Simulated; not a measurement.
**HfSnO4: properties of a relaxed candidate**

This session takes a relaxed cell of HfSnO4 and sets out to compute bands, density of states and charges, tighten the relaxation, compute its phonons and see how the gap depends on the functional.

Computed with an electronic-structure code (DFT PBE, scalar-relativistic, plane waves, PAW, unless a step names another level, unless a step's input says otherwise).

1 further run of the same task is left out (set aside as unsound or not needed).

### 1 Starting point

The structure is triclinic, space group P1 (No. 1). Conventional cell: a = 3.556 Å, b = 3.746 Å, c = 5.567 Å, α = 79.62°, β = 87.22°, γ = 89.67°. Hf (site symmetry 1) has 6 O at 2.04 to 2.38 Å as nearest neighbours. Sn (site symmetry 1) is surrounded by 6 O at 2.05 to 2.28 Å. O (site symmetry 1) is surrounded by 2 Hf at 2.04 to 2.09 Å and 1 Sn at 2.28 Å. Around O (site symmetry 1) lie 2 Sn at 2.08 to 2.11 Å and 1 Hf at 2.38 Å. O (site symmetry 1) has 2 Hf at 2.04 to 2.05 Å and 1 Sn at 2.24 Å as nearest neighbours. O (site symmetry 1) is surrounded by 2 Sn at 2.05 to 2.06 Å and 1 Hf at 2.24 Å.

Coordinates:

```
CELL_PARAMETERS angstrom
3.55631 0.00040 0.00026
0.02147 3.74599 0.00184
0.26942 0.99892 5.46955
ATOMIC_POSITIONS crystal
Hf 0.51065 0.43493 0.48712
Sn 0.97123 0.06618 0.01137
O 0.52898 0.98509 0.32742
O 0.00753 0.51683 0.17861
O 0.99562 0.47300 0.66173
O 0.48599 0.02396 0.83374
```

It is the end of an earlier relaxation with the same method, from a generated guess; it is a trial structure. At a tolerance of 0.02 Å it has space group P1 (No. 1); it has 12.14 Å³/atom, an uncorrected energy of -2.44 eV/atom over the elements.

### 2 Bands, states and charges

input.yaml reads:

```yaml
crystal:
  lattice:
    - [3.5563096688, 0.0004014604, 0.0002629255]
    - [0.0214699667, 3.7459891774, 0.0018371264]
    - [0.269417018, 0.9989206882, 5.4695471961]
  atoms:
    - { symbol: Hf, position: [0.5106494689, 0.4349299168, 0.4871191931] }
    - { symbol: Sn, position: [0.9712316672, 0.0661801491, 0.0113694525] }
    - { symbol: O, position: [0.5289761359, 0.9850939712, 0.3274204397] }
    - { symbol: O, position: [0.0075306275, 0.5168325595, 0.1786149999] }
    - { symbol: O, position: [0.9956246795, 0.4730041895, 0.6617341087] }
    - { symbol: O, position: [0.4859874209, 0.023959214, 0.833741806] }
basis:
  ecutwfc: 420
kpoints:
  mp_grid: { grid: [8, 8, 6] }
  band_path:
    path:
      - [[0.0, 0.0, 0.0], [0.0, 0.5, 0.0]]
      - [[0.5, 0.0, 0.0], [0.0, 0.0, 0.0], [0.0, 0.0, -0.5]]
      - [[-0.5, -0.5, -0.5], [0.0, 0.0, 0.0], [-0.5, 0.0, -0.5]]
      - [[0.0, -0.5, -0.5], [0.0, 0.0, 0.0], [-0.5, 0.5, 0.0]]
    npoints: 14
hamiltonian:
  xc: pbe
scf:
  occupations: { method: gaussian, width: 0.02 }
  n_extra_bands: 15
output:
  forces: true
  stress: true
  eigenvalues: true
  populations: true
  dos: { projected: true, de: 0.02, nscf_kmesh: { grid: [12, 12, 9] } }
  bader: true
  write_density: true
  write_potential: true
  elf: true
  volumetric_format: npy
```

Launch:

```console
$ dft run input.yaml --threads 1 --pin off --max-ram 2560MiB --backend cpu --events-out ev --progress --plain --runs-dir out
```

Log:

```text
Warning: RAYON_NUM_THREADS=1 ignored (pool sized by the plan → 1); use --threads N
scf.n_extra_bands = 15 over 32 filled bands (N_el = 64.0): the run solves 47 bands
Engine: dft, x86_64-unknown-linux-gnu
Pseudopotentials: kind: paw
Pseudopotential: Hf, paw, valence charge 26, recommended cutoff 420 eV (normal), Hf.paw
Pseudopotential: Sn, paw, valence charge 14, recommended cutoff 420 eV (normal), Sn.paw
Pseudopotential: O, paw, valence charge 6, recommended cutoff 420 eV (normal), O.paw
Functional definition: PBE
  parameter kappa = 0.804
  parameter beta = 0.06672455060314922
  exchange = pbe_x(kappa = kappa, mu = beta*pi^2/3)
  correlation = pbe_c(beta = beta)
Crystal: 6 atoms, lattice volume = 72.858 Å³
Basis set: ecut = 420 eV, 1435 PW (Γ), exchange–correlation on 48×54×80 points (8 copies of the dense FFT grid, shifted against one another)
Bands: 47, of which v1, the nominal top of the filled ones, is band 32 counted from 1 (31 counted from 0)
Symmetry: 1 space group operations
Space group: P1 (ITA 1), of the structure as read, at distance tolerance 4.2e-5 Å
k-points: 196 of 384 (time reversal used)
Non-local potential: Hf, projectors of the file, l = 0: 3, l = 1: 2, l = 2: 2, l = 3: 3
Non-local potential: Sn, projectors of the file, l = 0: 2, l = 1: 2, l = 2: 2, l = 3: 2
Non-local potential: O, projectors of the file, l = 0: 2, l = 1: 2, l = 2: 1
PAW form: soft (Blöchl's): semilocal exchange-correlation on the pseudo side does not see the compensation charge
PAW one-centre angular grid: Hf, 590 points (default); XC on 64 Gauss nodes
PAW one-centre angular grid: Sn, 590 points (default); XC on 64 Gauss nodes
PAW one-centre angular grid: O, 110 points (default); XC on 64 Gauss nodes
Initial density: superposition of atomic densities (neutral atoms: chi_scale 0, normalization atom), corrected by the library's trained network
Initial wavefunctions: pseudopotential atomic-orbital guess
Functional: x = pbe(κ = 0.804, μ = 0.2195149727645171), c = pbe(β = 0.06672455060314922)
SCF iter   1: F=—  HF=-24020.107135 eV  |F-HF|=—  |Δ(HF+E_count)|=         —  Δρ=3.40e-3  dr2=4.31e-3  ethr=1.77e-3  ⟨swp⟩=6.0  Hψ=36800  notcnv=0  defer=130
preconditioner: auto → Resta (q_TF=auto, 2.670 Å⁻¹)  ε∞=3.5  [insulator: Δε(μ)=2.028 eV  Ē_g=21.683 eV  σ=0.020 eV  W_gap=1.00  n_scr=26 (ndim 8)  ℏωp=34.3 eV  f_vac=0.053  D(μ)=0.00/eV (n_scr^D=0)  ε∞_Penn≈3.5]
SCF iter   2: F=—  HF=-24020.107080 eV  |F-HF|=—  |Δ(HF+E_count)|=   5.54e-5  Δρ=1.85e-3  dr2=9.94e-4  ethr=6.73e-6  ⟨swp⟩=2.0  Hψ=16724  notcnv=0  defer=1486
SCF iter   3: F=—  HF=-24020.107326 eV  |F-HF|=—  |Δ(HF+E_count)|=   2.46e-4  Δρ=7.97e-4  dr2=2.87e-4  ethr=1.55e-6  ⟨swp⟩=2.0  Hψ=11254  notcnv=0  defer=1486
SCF iter   4: F=—  HF=-24020.107407 eV  |F-HF|=—  |Δ(HF+E_count)|=   8.10e-5  Δρ=1.51e-4  dr2=1.42e-5  ethr=4.48e-7  ⟨swp⟩=2.0  Hψ=10463  notcnv=0  defer=1486
SCF iter   5: F=—  HF=-24020.107423 eV  |F-HF|=—  |Δ(HF+E_count)|=   1.62e-5  Δρ=1.13e-4  dr2=8.24e-6  ethr=2.22e-8  ⟨swp⟩=2.0  Hψ=13962  notcnv=0  defer=1486
SCF iter   6: F=—  HF=-24020.107423 eV  |F-HF|=—  |Δ(HF+E_count)|=   2.63e-7  Δρ=2.53e-5  dr2=4.89e-7  ethr=1.29e-8  ⟨swp⟩=2.1  Hψ=11852  notcnv=0  defer=1486
SCF iter   7: F=—  HF=-24020.107423 eV  |F-HF|=—  |Δ(HF+E_count)|=   2.33e-7  Δρ=1.30e-5  dr2=1.10e-7  ethr=1.56e-10  ⟨swp⟩=14.1  Hψ=67374  notcnv=0
SCF iter   8: F=-24020.107423 eV  HF=-24020.107423 eV  |F-HF|=2.27e-8  |Δ(HF+E_count)|=   1.59e-8  Δρ=5.24e-6  dr2=2.09e-8  ethr=1.56e-10  ⟨swp⟩=9.8  Hψ=57265  notcnv=0
SCF 1 converged in 8 iterations: F = -24020.107423 eV  dr2 = 2.09e-8
NSCF: frozen V_eff on 102 k-points
NSCF: frozen V_eff on 650 k-points
SCF converged after 8 iterations
Free energy (F): -24020.107423 eV
Harris-Foulkes:  -24020.107423 eV  (|F-HF|=2.27e-8)
Internal energy: -24020.107423 eV  (E = F + TS)
E sigma→0 (E₀):  -24020.107423 eV
Fermi energy:    12.086493 eV
--- Per-component energies (eV) ---
  E_band       = -114.472633
  E_kinetic    = 1309.856763
  E_local      = -8129.894276  (includes V_loc(G=0)·N_el)
  E_nonlocal   = -1080.390951
  E_hartree    = 3805.566434
  E_xc         = -974.432275
  E_vxc        = -735.546676  (∫ρ·V_xc dr)
  E_paw        = -11706.389965  (= ΣΔE_a)
  E_vpaw       = 910.367170  (= ΣTr[D̂ρ^β])
  E_aug_tail   = 0.009790  (compensation charges beyond the density's cutoff)
  E_ewald      = -7244.432943
  E_smearing   = -0.000000  (= −TS)
  E_closure    = 0.000000  (closes the sum)
  Σ components = -24020.107423   (vs F -24020.107423, Δ=0.00e0)
--- Forces (eV/Å), atoms counted from 1 ---
  atom   1  Hf    -0.00058973    -0.00631718     0.00059659
  atom   2  Sn     0.00015573     0.00247780    -0.00230711
  atom   3  O      0.00025937    -0.00686219     0.00047138
  atom   4  O     -0.00087454     0.00668665     0.00187373
  atom   5  O      0.00200710     0.00141309     0.00027028
  atom   6  O     -0.00096357     0.00266018    -0.00093025
  max |Σ_I F_I| component: 5.83e-5 eV/Å
--- Stress (GPa, compression-positive) ---
       -0.011871       0.004406       0.005087
        0.004406       0.016488       0.015065
        0.005087       0.015064      -0.026265
  P = ⅓ Tr σ = -0.0072 GPa (-0.072 kbar)
--- Band table (eV; the first three rows and the last of 196) ---
  k-point 0: bands = ["-49.0311", "-17.8770", "-17.7235", "-17.6688", "-9.3942", "-9.0028", "-8.9449", "-8.9213", "-8.7562", "-7.0868", "-5.3642", "-4.7653", "-4.5157", "1.0889", "1.0907", "1.1024", "1.1129", "1.1254", "1.1259", "1.1796", "5.6144", "6.9924", "7.3904", "7.6408", "7.9779", "8.3055", "9.8436", "10.0092", "10.0445", "10.5458", "10.7602", "10.9370", "13.0986", "16.6174", "16.9567", "18.3632", "19.8455", "19.9874", "20.3016", "20.7232", "20.8109", "22.1849", "23.7769", "25.1267", "26.5279", "27.4019", "28.0684"]
  k-point 1: bands = ["-49.0311", "-17.8777", "-17.7236", "-17.6689", "-9.3957", "-9.0036", "-8.9450", "-8.9213", "-8.7562", "-6.9997", "-5.5124", "-4.8188", "-4.4183", "1.0889", "1.0908", "1.1020", "1.1126", "1.1255", "1.1262", "1.1797", "5.8108", "6.8916", "7.2119", "7.7374", "8.2605", "8.4336", "9.5468", "9.9263", "9.9433", "10.3864", "10.7602", "10.8448", "13.4743", "16.6077", "17.0171", "18.0919", "19.6453", "19.9947", "20.4259", "20.8158", "21.0768", "22.3852", "23.4422", "25.1501", "26.3531", "27.6238", "28.0634"]
  k-point 2: bands = ["-49.0311", "-17.8790", "-17.7237", "-17.6689", "-9.3985", "-9.0051", "-8.9453", "-8.9213", "-8.7561", "-6.7628", "-5.8588", "-4.8560", "-4.3056", "1.0890", "1.0907", "1.1013", "1.1121", "1.1258", "1.1269", "1.1798", "6.3226", "6.7443", "7.0005", "7.9447", "8.4558", "8.7262", "9.1052", "9.6991", "9.7412", "9.9646", "10.7649", "10.8156", "14.1418", "16.5876", "16.9516", "17.7909", "19.3407", "20.1614", "20.2960", "21.1832", "21.5128", "22.6075", "22.9822", "25.3081", "26.0724", "27.6608", "27.9937"]
  k-point 195: bands = ["-49.0227", "-17.9684", "-17.9305", "-17.7817", "-9.2791", "-9.1611", "-8.8710", "-8.8354", "-8.8144", "-5.4635", "-5.4224", "-4.6003", "-4.5009", "1.0617", "1.0766", "1.0849", "1.0901", "1.0903", "1.1402", "1.1471", "3.7926", "5.8716", "7.0907", "7.8522", "8.1722", "8.3732", "9.4405", "9.6345", "9.7208", "10.1899", "10.5974", "10.7828", "16.6499", "16.9324", "17.6253", "17.7785", "17.9367", "19.6517", "20.7238", "20.9024", "22.1625", "23.0695", "24.8086", "25.6494", "25.8331", "25.9620", "26.4959"]
--- Löwdin populations: 6 sites ---
  site symbol       q [e]
     0     Hf     24.5413
     1     Sn     12.3285
     2      O      6.6983
     3      O      6.7692
     4      O      6.6798
     5      O      6.7575
  spilling = 0.003522 (of n_electrons = 64.000000)
--- Bader charges: 6 sites ---
  site symbol  charge [e]  shift [e]
     0     Hf      2.6304     0.0056
     1     Sn      2.4140     0.0116
     2      O     -1.2904     0.0029
     3      O     -1.2568     0.0047
     4      O     -1.2704     0.0035
     5      O     -1.2267     0.0062
  estimated error of the sums over rays = 4.5e-4 e
```

Wall time 2.3 min (1 thread of AMD EPYC 9R45 (Zen 5), shared host); peak memory 1.3 GiB.

By site:

```tsv
atom	Löwdin electrons	Bader charge (e)	Bader volume (Å³)
Hf1	24.54	+2.63	10.5
Sn2	12.33	+2.41	11.1
O3	6.70	-1.29	12.6
O4	6.77	-1.26	12.6
O5	6.68	-1.27	13.1
O6	6.76	-1.23	13.0
```

The Löwdin counts miss 0.23 of the 64 electrons, which the atomic orbitals do not span, so they are no charges.

bands.tsv at the labelled points (eV, zero at the valence-band top; the bands nearest the gap):

```tsv
point	band 29	band 30	band 31	band 32	band 33	band 34	band 35	band 36
Γ	-1.03	-0.53	-0.31	-0.14	2.02	5.54	5.88	7.29
X	-1.09	-0.99	-0.71	-0.36	4.18	5.61	6.16	6.72
Y	-1.10	-0.73	-0.57	-0.43	3.94	5.69	5.76	7.33
Γ	-1.03	-0.53	-0.31	-0.14	2.02	5.54	5.88	7.29
Z	-1.49	-1.41	-0.31	-0.26	3.42	5.50	5.66	6.75
R2	-1.35	-0.89	-0.48	-0.29	5.57	5.86	6.55	6.70
Γ	-1.03	-0.53	-0.31	-0.14	2.02	5.54	5.88	7.29
T2	-1.13	-1.11	-0.90	-0.81	4.37	5.76	5.78	7.58
U2	-1.42	-1.13	-0.91	-0.47	4.44	5.18	6.39	6.80
Γ	-1.03	-0.53	-0.31	-0.14	2.02	5.54	5.88	7.29
V2	-0.80	-0.64	-0.46	0.00	4.76	5.71	6.68	6.81
```

Highest filled and lowest empty level along the path:

```
distance (1/Å)  highest filled (eV)  lowest empty (eV)
          0.00                -0.14               2.02
          0.24                -0.32               2.62
          0.49                -0.43               3.61
          0.73                -0.37               4.13
          0.92                -0.43               3.93
          1.17                -0.45               3.68
          1.42                -0.28               2.85
          1.67                -0.14               2.07
          1.86                -0.19               2.20
          2.02                -0.25               2.74
          2.19                -0.26               3.26
          2.31                -0.29               5.57
          2.67                -0.27               4.92
          3.04                -0.29               3.78
          3.40                -0.17               2.36
          3.73                -0.17               2.25
          4.03                -0.30               3.32
          4.32                -0.56               4.10
          4.61                -0.81               4.37
          4.82                -0.44               4.32
          5.08                -0.30               3.56
          5.35                -0.17               2.44
          5.64                -0.15               2.11
          5.99                -0.16               3.20
          6.34                -0.20               4.05
          6.69                -0.03               4.71
```

Counts of states by energy window (eV from the valence-band top), total and by projection:

```
from  to  total  Hf 5d  Sn 5s  Sn 5p  O 2p
  -7  -6   1.08   0.03   0.36   0.02  0.59
  -6  -5   0.66   0.03   0.17   0.02  0.38
  -5  -4   2.63   0.29   0.02   0.31  1.89
  -4  -3   3.53   0.36   0.03   0.22  2.68
  -3  -2   4.51   0.45   0.03   0.15  3.68
  -2  -1   5.39   0.35   0.03   0.10  4.73
  -1   0   5.97   0.17   0.01   0.05  5.60
   0   1   0.00   0.00   0.00   0.00  0.00
   1   2   0.00   0.00   0.00   0.00  0.00
   2   3   0.10   0.01   0.04   0.00  0.03
   3   4   0.68   0.07   0.28   0.02  0.23
   4   5   1.11   0.17   0.46   0.04  0.37
   5   6   2.37   1.79   0.06   0.08  0.30
   6   7   2.54   1.57   0.06   0.23  0.39
   7   8   2.79   1.28   0.05   0.65  0.36
```

Below -7 eV lie 40 or so more states.

Density in a lattice plane of the grid's cell (edges 3.75 and 5.57 Å, at 0.008 of the third edge), which holds Sn and O.

Values in e/Å³, 12 rows by 8 columns:
```
 3.00  4.34  1.27  0.25  0.12  0.09  0.12  0.54
 0.33  0.53  0.46  0.49  0.36  0.14  0.07  0.12
 0.07  0.17  0.59  2.31  2.63  0.65  0.11  0.05
 0.04  0.12  0.68  4.59  6.95  2.06  0.23  0.04
 0.02  0.07  0.34  1.87  3.77  1.45  0.23  0.04
 0.02  0.04  0.11  0.32  0.53  0.34  0.11  0.04
 0.03  0.04  0.07  0.14  0.18  0.12  0.06  0.03
 0.05  0.06  0.14  0.44  0.63  0.30  0.09  0.05
 0.12  0.13  0.32  1.83  4.39  1.70  0.30  0.12
 0.88  0.63  0.50  2.42  6.90  4.07  0.70  0.45
 6.40  5.09  1.00  0.93  2.48  1.91  0.67  1.50
10.98 12.01  2.23  0.35  0.32  0.32  0.33  1.77
```
Columns run along the first of these edges and rows up along the second, over one cell in 8 and 12 even steps from the bottom left corner. Atoms in the plane (fractional): Sn at (0.07, 0.01), O at (0.52, 0.18), O at (0.47, 0.66).

ELF in the same plane.

Ten even steps from ' ' (0.00) to '@' (0.83):
```
      ..::::........::....::::..
::....::::::......        ..::::
::::::::::::==++==--..      ..::
......::==**%%@@@@%%**::      ..
  ....==##@@@@@@@@@@@@##--      
    ::++%%@@%%**##@@@@%%++..    
    ::**%%@@%%++==%%@@@@##--    
    ::++%%@@@@%%##%%@@@@**--    
    ..--**%%@@@@@@@@@@%%++::    
      ..::==++**####**++::..    
          ....::::::::..        
          ..........            
        ::==++****++--..        
      ..--##@@@@@@@@##++::      
......::++%%@@@@@@@@@@%%==......
::::..::++%%@@##++**%%@@**--..::
::::::::--##@@%%++**%%@@##--::::
    ..::::++%%@@@@@@@@@@**::::..
      ..::::++%%@@@@@@##==::..  
        ::::::==++****==::::::  
```
Columns run along the first of these edges and rows up along the second, over one cell in 16 and 20 even steps from the bottom left corner. Atoms in the plane (fractional): Sn at (0.07, 0.01), O at (0.52, 0.18), O at (0.47, 0.66).

Both are smooth fields of the valence electrons: close to the nuclei they are not physical.

Outside the cores ELF peaks at 0.87 beside O, off the lines to its neighbours, 0.6 Å from O; 0.86 in the shell around O, 0.6 Å from O.

(Continued in part 2 of 3.)
